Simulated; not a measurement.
# ZnAg: under pressure, part 3 of 4

Aim: for ZnAg, put it under pressure.

DFT LDA, scalar-relativistic, plane waves, PAW. The steps go on from the part before.

## 5. Relaxing at 6 GPa

At a set pressure the run lowers the enthalpy E + PV, so the energy alone may rise along the way.

input.yaml

```yaml
crystal:
  lattice:
    - [3.062115038, 0.0, 0.0]
    - [0.0, 3.062115038, 0.0]
    - [0.0, 0.0, 3.062115038]
  atoms:
    - { symbol: Zn, position: [0.5, 0.5, 0.5] }
    - { symbol: Ag, position: [0.0, 0.0, 0.0] }
basis:
  ecutwfc: 420
kpoints:
  mp_grid: { grid: [14, 14, 14] }
hamiltonian:
  xc: lda
scf:
  occupations: { method: fermi_dirac, width: 0.15 }
output:
  forces: true
  stress: true
  eigenvalues: true
relax:
  adjacent_minimum: "off"
  f_tol: 0.001
  max_steps: 60
  cell: { stress_tol: 0.02, p_target: 6.0 }
```

On the command line:

```console
$ dft run input.yaml --threads 1 --pin off --max-ram 3072MiB --backend cpu --events-out ev --progress --plain --runs-dir out
```

Output:

```text
Warning: RAYON_NUM_THREADS=1 ignored (pool sized by the plan → 1); use --threads N
Engine: dft, aarch64-unknown-linux-gnu
Pseudopotentials: kind: paw
Pseudopotential: Zn, paw, valence charge 12, recommended cutoff 420 eV (normal), Zn.paw
Pseudopotential: Ag, paw, valence charge 19, recommended cutoff 420 eV (normal), Ag.paw
Functional definition: SPW92
  exchange = slater_x
  correlation = pw_c
Crystal: 2 atoms, lattice volume = 28.712 Å³
Basis set: ecut = 420 eV, 587 PW (Γ)
Bands: 20, of which v1, the nominal top of the filled ones, is band 16 counted from 1 (15 counted from 0)
Symmetry: 48 space group operations
Space group: Pm-3m (ITA 221), of the structure as read, at distance tolerance 3.1e-5 Å
k-points: 120 of 2744
Non-local potential: Zn, projectors of the file, l = 0: 2, l = 1: 2, l = 2: 3, l = 3: 1
Non-local potential: Ag, projectors of the file, l = 0: 3, l = 1: 2, l = 2: 2, l = 3: 1
PAW form: soft (Blöchl's): semilocal exchange-correlation on the pseudo side does not see the compensation charge
PAW frozen core: Zn, regenerated for the run's functional, and the local potential with it (the file was generated under x = pbe(κ = 0.804, μ = 0.2195149727645171), c = pbe(β = 0.06672455060314922))
PAW frozen core: Ag, regenerated for the run's functional, and the local potential with it (the file was generated under x = pbe(κ = 0.804, μ = 0.2195149727645171), c = pbe(β = 0.06672455060314922))
PAW one-centre angular grid: Zn, 590 points (default); XC on 64 Gauss nodes
PAW one-centre angular grid: Ag, 590 points (default); XC on 64 Gauss nodes
Initial density: superposition of atomic densities (neutral atoms: chi_scale 0, normalization atom), corrected by the library's trained network
Initial wavefunctions: pseudopotential atomic-orbital guess
Functional: x = slater, c = lda
SCF iter   1: F=—  HF=-10704.570426 eV  |F-HF|=—  |Δ(HF+E_count)|=         —  Δρ=1.14e-2  dr2=3.01e-2  ethr=1.77e-3  ⟨swp⟩=5.0  Hψ=9953  notcnv=0
preconditioner: auto → none  [metal: Δε(μ)=0.150 eV  Ē_g=13.420 eV  σ=0.150 eV  W_gap=0.24  n_scr=6 (ndim 8)  ℏωp=33.2 eV  f_vac=0.000  D(μ)=0.44/eV (n_scr^D=0)  sad-step TF]
SCF iter   2: F=—  HF=-10704.563082 eV  |F-HF|=—  |Δ(HF+E_count)|=   7.34e-3  Δρ=3.51e-3  dr2=2.28e-3  ethr=9.72e-5  ⟨swp⟩=2.7  Hψ=4860  notcnv=0
SCF iter   3: F=—  HF=-10704.562643 eV  |F-HF|=—  |Δ(HF+E_count)|=   4.39e-4  Δρ=2.37e-3  dr2=7.04e-4  ethr=7.36e-6  ⟨swp⟩=2.0  Hψ=3541  notcnv=0
SCF iter   4: F=—  HF=-10704.562523 eV  |F-HF|=—  |Δ(HF+E_count)|=   1.20e-4  Δρ=7.53e-4  dr2=1.15e-4  ethr=2.27e-6  ⟨swp⟩=2.0  Hψ=3743  notcnv=0  defer=1
SCF iter   5: F=—  HF=-10704.562489 eV  |F-HF|=—  |Δ(HF+E_count)|=   3.44e-5  Δρ=3.28e-4  dr2=2.11e-5  ethr=3.70e-7  ⟨swp⟩=2.0  Hψ=3080  notcnv=0  defer=1
SCF iter   6: F=—  HF=-10704.562481 eV  |F-HF|=—  |Δ(HF+E_count)|=   8.13e-6  Δρ=8.32e-5  dr2=1.29e-6  ethr=6.81e-8  ⟨swp⟩=2.1  Hψ=3462  notcnv=0  defer=1
SCF iter   7: F=-10704.562480 eV  HF=-10704.562480 eV  |F-HF|=2.69e-8  |Δ(HF+E_count)|=   3.56e-7  Δρ=1.04e-5  dr2=1.99e-8  ethr=3.23e-10  ⟨swp⟩=3.2  Hψ=10281  notcnv=0
SCF 1 converged in 7 iterations: F = -10704.562480 eV  dr2 = 1.99e-8
relax step   1: F+E_penalty+E_count = -10704.56248035 eV  Δ(F+E_penalty+E_count) = +0.000e0 eV  max|allowed force component| = 1.440e-29 eV/Å  Δτ_max = 0.0000 Å  P = +1.990 GPa  Ω = 28.712 Å³  (7 SCF iters, dr2 threshold 1.00e-7 eV, accepted)
Crystal: 2 atoms, lattice volume = 27.798 Å³
Basis set: ecut = 420 eV, 515 PW (Γ)
Initial density: handed on by an earlier stage of this run
Initial wavefunctions: those handed on with the density
iter 1 solved again at ethr=2.03e-5 eV; its pass at ethr=3.10e-3 eV (dr2=6.31e-3 eV) is discarded
SCF iter   1: F=—  HF=-10704.539505 eV  |F-HF|=—  |Δ(HF+E_count)|=         —  Δρ=4.20e-3  dr2=6.29e-3  ethr=2.03e-5  ⟨swp⟩=1.0  Hψ=12518  notcnv=0
preconditioner: auto → none  [metal: Δε(μ)=0.190 eV  Ē_g=13.729 eV  σ=0.150 eV  W_gap=0.30  n_scr=6 (ndim 8)  ℏωp=33.8 eV  f_vac=0.000  D(μ)=0.42/eV (n_scr^D=0)]
SCF iter   2: F=—  HF=-10704.538356 eV  |F-HF|=—  |Δ(HF+E_count)|=   1.15e-3  Δρ=3.48e-3  dr2=2.54e-3  ethr=2.03e-5  ⟨swp⟩=2.4  Hψ=4003  notcnv=0
SCF iter   3: F=—  HF=-10704.537678 eV  |F-HF|=—  |Δ(HF+E_count)|=   6.78e-4  Δρ=6.75e-4  dr2=7.05e-5  ethr=8.18e-6  ⟨swp⟩=2.0  Hψ=3107  notcnv=0
SCF iter   4: F=—  HF=-10704.537618 eV  |F-HF|=—  |Δ(HF+E_count)|=   6.01e-5  Δρ=3.77e-4  dr2=2.26e-5  ethr=2.27e-7  ⟨swp⟩=2.0  Hψ=4317  notcnv=0
SCF iter   5: F=—  HF=-10704.537609 eV  |F-HF|=—  |Δ(HF+E_count)|=   9.00e-6  Δρ=4.28e-5  dr2=1.71e-7  ethr=6.45e-10  ⟨swp⟩=4.7  Hψ=12317  notcnv=0
SCF iter   6: F=-10704.537609 eV  HF=-10704.537609 eV  |F-HF|=2.85e-9  |Δ(HF+E_count)|=   1.79e-7  Δρ=7.03e-6  dr2=9.72e-9  ethr=5.52e-10  ⟨swp⟩=4.5  Hψ=8297  notcnv=0
SCF 2 converged in 6 iterations: F = -10704.537609 eV  dr2 = 9.72e-9
relax step   2: F+E_penalty+E_count = -10704.53760918 eV  Δ(F+E_penalty+E_count) = +2.487e-2 eV  max|allowed force component| = 1.236e-29 eV/Å  Δτ_max = 0.0000 Å  P = +6.996 GPa  Ω = 27.798 Å³  energy of the carried Pulay correction = +2.979e-4 eV  (6 SCF iters, dr2 threshold 2.00e-7 eV, accepted)
Crystal: 2 atoms, lattice volume = 27.975 Å³
iter 1 solved again at ethr=6.63e-7 eV; its pass at ethr=3.10e-3 eV (dr2=2.05e-4 eV) is discarded
SCF iter   1: F=—  HF=-10704.544781 eV  |F-HF|=—  |Δ(HF+E_count)|=         —  Δρ=8.31e-4  dr2=2.49e-4  ethr=6.63e-7  ⟨swp⟩=2.0  Hψ=12213  notcnv=0
preconditioner: auto → none  [metal: Δε(μ)=0.175 eV  Ē_g=13.705 eV  σ=0.150 eV  W_gap=0.28  n_scr=6 (ndim 8)  ℏωp=33.7 eV  f_vac=0.000  D(μ)=0.42/eV (n_scr^D=0)]
SCF iter   2: F=—  HF=-10704.544740 eV  |F-HF|=—  |Δ(HF+E_count)|=   4.09e-5  Δρ=6.86e-4  dr2=9.90e-5  ethr=6.63e-7  ⟨swp⟩=2.0  Hψ=4085  notcnv=0
SCF iter   3: F=—  HF=-10704.544707 eV  |F-HF|=—  |Δ(HF+E_count)|=   3.32e-5  Δρ=1.34e-4  dr2=2.92e-6  ethr=3.20e-7  ⟨swp⟩=2.0  Hψ=3124  notcnv=0
SCF iter   4: F=—  HF=-10704.544706 eV  |F-HF|=—  |Δ(HF+E_count)|=   1.21e-6  Δρ=7.58e-5  dr2=9.32e-7  ethr=9.41e-9  ⟨swp⟩=2.0  Hψ=4215  notcnv=0
SCF iter   5: F=-10704.544705 eV  HF=-10704.544705 eV  |F-HF|=5.83e-9  |Δ(HF+E_count)|=   3.74e-7  Δρ=8.46e-6  dr2=7.01e-9  ethr=6.45e-10  ⟨swp⟩=3.0  Hψ=9382  notcnv=0
SCF 3 converged in 5 iterations: F = -10704.544705 eV  dr2 = 7.01e-9
relax step   3: F+E_penalty+E_count = -10704.54470543 eV  Δ(F+E_penalty+E_count) = -7.096e-3 eV  max|allowed force component| = 2.038e-30 eV/Å  Δτ_max = 0.0000 Å  P = +5.946 GPa  Ω = 27.975 Å³  energy of the carried Pulay correction = +2.394e-4 eV  (5 SCF iters, dr2 threshold 2.00e-7 eV, accepted)
Crystal: 2 atoms, lattice volume = 27.966 Å³
iter 1 solved again at ethr=1.86e-9 eV; its pass at ethr=3.10e-3 eV (dr2=5.78e-7 eV) is discarded
SCF iter   1: F=—  HF=-10704.544367 eV  |F-HF|=—  |Δ(HF+E_count)|=         —  Δρ=4.43e-5  dr2=6.88e-7  ethr=1.86e-9  ⟨swp⟩=2.0  Hψ=12197  notcnv=0
preconditioner: auto → none  [metal: Δε(μ)=0.177 eV  Ē_g=13.702 eV  σ=0.150 eV  W_gap=0.28  n_scr=6 (ndim 8)  ℏωp=33.7 eV  f_vac=0.000  D(μ)=0.42/eV (n_scr^D=0)]
SCF iter   2: F=—  HF=-10704.544367 eV  |F-HF|=—  |Δ(HF+E_count)|=   1.22e-7  Δρ=3.52e-5  dr2=2.64e-7  ethr=1.86e-9  ⟨swp⟩=2.0  Hψ=4021  notcnv=0
SCF iter   3: F=—  HF=-10704.544367 eV  |F-HF|=—  |Δ(HF+E_count)|=   7.31e-8  Δρ=5.93e-6  dr2=7.63e-9  ethr=8.50e-10  ⟨swp⟩=2.0  Hψ=3147  notcnv=0
SCF iter   4: F=-10704.544367 eV  HF=-10704.544367 eV  |F-HF|=3.71e-9  |Δ(HF+E_count)|=   2.86e-9  Δρ=4.74e-6  dr2=3.39e-9  ethr=2.34e-11  ⟨swp⟩=4.0  Hψ=8283  notcnv=0
SCF 4 converged in 4 iterations: F = -10704.544367 eV  dr2 = 3.39e-9
relax step   4: F+E_penalty+E_count = -10704.54436727 eV  Δ(F+E_penalty+E_count) = +3.382e-4 eV  max|allowed force component| = 4.602e-30 eV/Å  Δτ_max = 0.0000 Å  P = +5.999 GPa  Ω = 27.966 Å³  energy of the carried Pulay correction = +2.425e-4 eV  (4 SCF iters, dr2 threshold 7.26e-9 eV, accepted)
Initial wavefunctions: pseudopotential atomic-orbital guess (no wavefunctions were taken with the density)
iter 1 solved again at ethr=2.70e-8 eV; its pass at ethr=3.10e-3 eV (dr2=8.37e-6 eV) is discarded
SCF iter   1: F=—  HF=-10704.544109 eV  |F-HF|=—  |Δ(HF+E_count)|=         —  Δρ=4.61e-5  dr2=1.42e-7  ethr=2.70e-8  ⟨swp⟩=3.0  Hψ=16815  notcnv=0
SCF iter   2: F=—  HF=-10704.544106 eV  |F-HF|=—  |Δ(HF+E_count)|=   2.58e-6  Δρ=3.19e-5  dr2=1.15e-7  ethr=4.56e-10  ⟨swp⟩=2.0  Hψ=4238  notcnv=0
SCF iter   3: F=—  HF=-10704.544106 eV  |F-HF|=—  |Δ(HF+E_count)|=   8.39e-9  Δρ=1.27e-5  dr2=2.50e-8  ethr=3.70e-10  ⟨swp⟩=2.0  Hψ=3629  notcnv=0
SCF iter   4: F=—  HF=-10704.544106 eV  |F-HF|=—  |Δ(HF+E_count)|=   1.78e-8  Δρ=2.26e-6  dr2=9.81e-10  ethr=8.06e-11  ⟨swp⟩=2.0  Hψ=3748  notcnv=0
SCF iter   5: F=—  HF=-10704.544106 eV  |F-HF|=—  |Δ(HF+E_count)|=  2.27e-10  Δρ=8.96e-7  dr2=5.89e-11  ethr=3.16e-12  ⟨swp⟩=2.1  Hψ=3688  notcnv=0
SCF iter   6: F=-10704.544106 eV  HF=-10704.544106 eV  |F-HF|=1.82e-12  |Δ(HF+E_count)|=  3.46e-11  Δρ=1.00e-7  dr2=9.12e-13  ethr=1.00e-12  ⟨swp⟩=3.9  Hψ=9983  notcnv=0
SCF 5 converged in 6 iterations: F = -10704.544106 eV  dr2 = 9.12e-13
relax step   5: F+E_penalty+E_count = -10704.54410599 eV  Δ(F+E_penalty+E_count) = +2.613e-4 eV  max|allowed force component| = 3.254e-30 eV/Å  Δτ_max = 0.0000 Å  P = +6.004 GPa  Ω = 27.966 Å³  stress off target by 3.70e-3 GPa  SCF on the basis re-selected at this cell (its energy is not comparable with the rows above)  (6 SCF iters)
basis re-selected at this cell: Δ(F+E_penalty+E_count) = +2.613e-4 eV, ΔP = +0.004 GPa vs the last step (what re-selecting the basis moved, of the pressure what is left beyond the Pulay correction that the steps carried, after the strain that the cell walked since its last selection, with what the two solves' SCF thresholds leave and, on support functions, any second-order correction that the steps lacked; it is no measure of the basis error at this ecutwfc). This SCF's stress stands 3.70e-3 GPa from its target on what of the cell is left free (relax.cell.stress_tol is 2.00e-2 GPa) and its largest allowed force component is 3.25e-30 eV/Å (relax.f_tol is 1.00e-3 eV/Å): within both
SCF converged after 6 iterations
Free energy (F): -10704.544106 eV
Harris-Foulkes:  -10704.544106 eV  (|F-HF|=1.82e-12)
Internal energy: -10704.511924 eV  (E = F + TS)
E sigma→0 (E₀):  -10704.528015 eV
Entropy (-TS):   -0.032182 eV (-16.091 meV/atom)
Fermi energy:    17.129117 eV
--- Per-component energies (eV) ---
  E_band       = -139.455788
  E_kinetic    = 662.066089
  E_local      = -3510.462531  (includes V_loc(G=0)·N_el)
  E_nonlocal   = 699.475266
  E_hartree    = 1553.473054
  E_xc         = -322.064422
  E_vxc        = -291.808508  (∫ρ·V_xc dr)
  E_paw        = -5523.214895  (= ΣΔE_a)
  E_vpaw       = -805.672084  (= ΣTr[D̂ρ^β])
  E_aug_tail   = -0.000127  (compensation charges beyond the density's cutoff)
  E_ewald      = -4266.066306
  E_core_change = 2.281949  (= ΣΔE_core)
  E_smearing   = -0.032182  (= −TS)
  E_closure    = -0.000000  (closes the sum)
  Σ components = -10704.544106   (vs F -10704.544106, Δ=0.00e0)
--- Forces (eV/Å), atoms counted from 1 ---
  atom   1  Zn     0.00000000     0.00000000    -0.00000000
  atom   2  Ag     0.00000000    -0.00000000    -0.00000000
  max |Σ_I F_I| component: 5.06e-30 eV/Å
--- Stress (GPa, compression-positive) ---
        6.003702       0.000000      -0.000000
        0.000000       6.003702       0.000000
       -0.000000       0.000000       6.003702
  P = ⅓ Tr σ = 6.0037 GPa (60.037 kbar)
--- Band table (eV; the first three rows and the last of 120) ---
  k-point 0: bands = ["-75.7281", "-39.2467", "-39.2467", "-39.2467", "6.6161", "8.5920", "8.5920", "9.4220", "9.4220", "9.4220", "11.2523", "11.2523", "12.5826", "12.5826", "12.5826", "22.6049", "22.6049", "22.6049", "28.8301", "29.0296"]
  k-point 1: bands = ["-75.7279", "-39.2492", "-39.2465", "-39.2465", "6.7087", "8.6146", "8.6226", "9.4209", "9.4209", "9.4314", "11.2337", "11.2732", "12.5235", "12.5235", "12.5727", "21.9063", "22.7697", "22.7697", "28.9182", "29.0034"]
  k-point 2: bands = ["-75.7276", "-39.2561", "-39.2460", "-39.2460", "6.9821", "8.6801", "8.7088", "9.4184", "9.4184", "9.4582", "11.1796", "11.3331", "12.3630", "12.3630", "12.5449", "20.4178", "23.2475", "23.2475", "28.9287", "28.9565"]
  k-point 119: bands = ["-75.7198", "-39.2874", "-39.2874", "-39.2874", "9.0988", "9.0988", "9.0988", "9.8436", "9.8436", "10.1907", "10.1907", "10.1907", "13.0279", "13.0279", "19.0612", "21.3916", "21.3916", "21.3916", "22.3044", "22.3044"]
--- Relaxed structure (4 steps of the walk, 4 accepted, 1 SCFs on fresh bases) ---
  F+E_penalty+E_count = -10704.54410599 eV   max|allowed force component| = 3.254e-30 eV/Å   (the final SCF, on the basis selected at the relaxed cell)
  cell:  # Å, volume = 27.9658 Å³
    - [3.0353515574957486, 2.5679065925163143e-34, -3.851859888774472e-34]
    - [2.5679065925163143e-34, 3.0353515574957486, 0.0]
    - [-5.135813185032629e-34, 0.0, 3.0353515574957486]
  atoms:
    - { symbol: Zn, position: [0.5, 0.5, 0.5] }
    - { symbol: Ag, position: [7.25546090046494e-38, -9.827408509338332e-37, -2.97932532380408e-48] }
```

Run time: 21 s. Hardware: 1 thread of Arm Neoverse V1, shared host; peak memory 0.35 GiB.

Relaxation path:

| step | E - E(step 1) (eV/cell) | largest force component (eV/Å) | pressure (GPa) | volume (Å³) |
| --- | --- | --- | --- | --- |
| 1 | 0.0000 | 0.0000 | 1.99 | 28.71 |
| 2 | 0.0249 | 0.0000 | 7.00 | 27.80 |
| 3 | 0.0178 | 0.0000 | 5.95 | 27.97 |
| 4 | 0.0181 | 0.0000 | 6.00 | 27.97 |
| 5 | 0.0184 | 0.0000 | 6.00 | 27.97 |

Step 1 is the start. Step 5 repeats the geometry before it on a plane-wave basis chosen anew for that cell, so its energy need not be comparable with the rows above.

«Before» is this run's own start.

|  | before | after | change |
| --- | --- | --- | --- |
| a (Å) | 3.062 | 3.035 | -0.9 % |
| b (Å) | 3.062 | 3.035 | -0.9 % |
| c (Å) | 3.062 | 3.035 | -0.9 % |
| volume (Å³/atom) | 14.36 | 13.98 | -2.6 % |
| shortest distance (Å) | 2.652 | 2.629 | -0.9 % |
| space group (0.01 Å) | Pm-3m | Pm-3m | same |

Forces and stress were held to the start's 48 operations: a distortion of lower symmetry was not tested.

## 6. Phonons at Γ at 6 GPa

input.yaml

```yaml
crystal:
  lattice:
    - [3.0353515575, 0.0, 0.0]
    - [0.0, 3.0353515575, 0.0]
    - [0.0, 0.0, 3.0353515575]
  atoms:
    - { symbol: Zn, position: [0.5, 0.5, 0.5] }
    - { symbol: Ag, position: [0.0, 0.0, 0.0] }
basis:
  ecutwfc: 420
kpoints:
  mp_grid: { grid: [14, 14, 14] }
hamiltonian:
  xc: lda
scf:
  occupations: { method: fermi_dirac, width: 0.15 }
output:
  eigenvalues: true
phonons:
  method: dfpt
  eigenvectors: true
```

On the command line:

```console
$ dft run input.yaml --threads 1 --pin off --max-ram 3072MiB --backend cpu --events-out ev --progress --plain --runs-dir out
```

Output, shortened:

```text
Warning: RAYON_NUM_THREADS=1 ignored (pool sized by the plan → 1); use --threads N
[...]
[... 4 set-up lines as earlier in the session ...]
[...]
Crystal: 2 atoms, lattice volume = 27.966 Å³
[...]
  k mesh reduced under 8 symmetry operations, with k and −k counted as one. Each operation leaves every solved perturbation unchanged. A smaller set is not used because it would not reduce the number of displacements times k-points to solve
  ASR residual: 8.831e-5 → 0.000e0 eV/Å²; symmetrization residual: 2.267e-6 eV/Å²
  ASR residual per site (eV/Å²): 1.11e-5 8.83e-5
  Γ frequencies (cm⁻¹): 0.00 0.00 0.00 186.85 186.85 186.85
  non-analytic LO–TO correction: not included (Born effective charges unavailable; polar crystals: no LO–TO splitting at Γ)
```

Run time: 50 s. Hardware: 1 thread of Arm Neoverse V1, shared host; peak memory 0.74 GiB.

The optical modes at Γ, the three translations left out (i: imaginary):

| cm⁻¹ | modes |
| --- | --- |
| 187 | 3 |

[end of part 3 of 4]
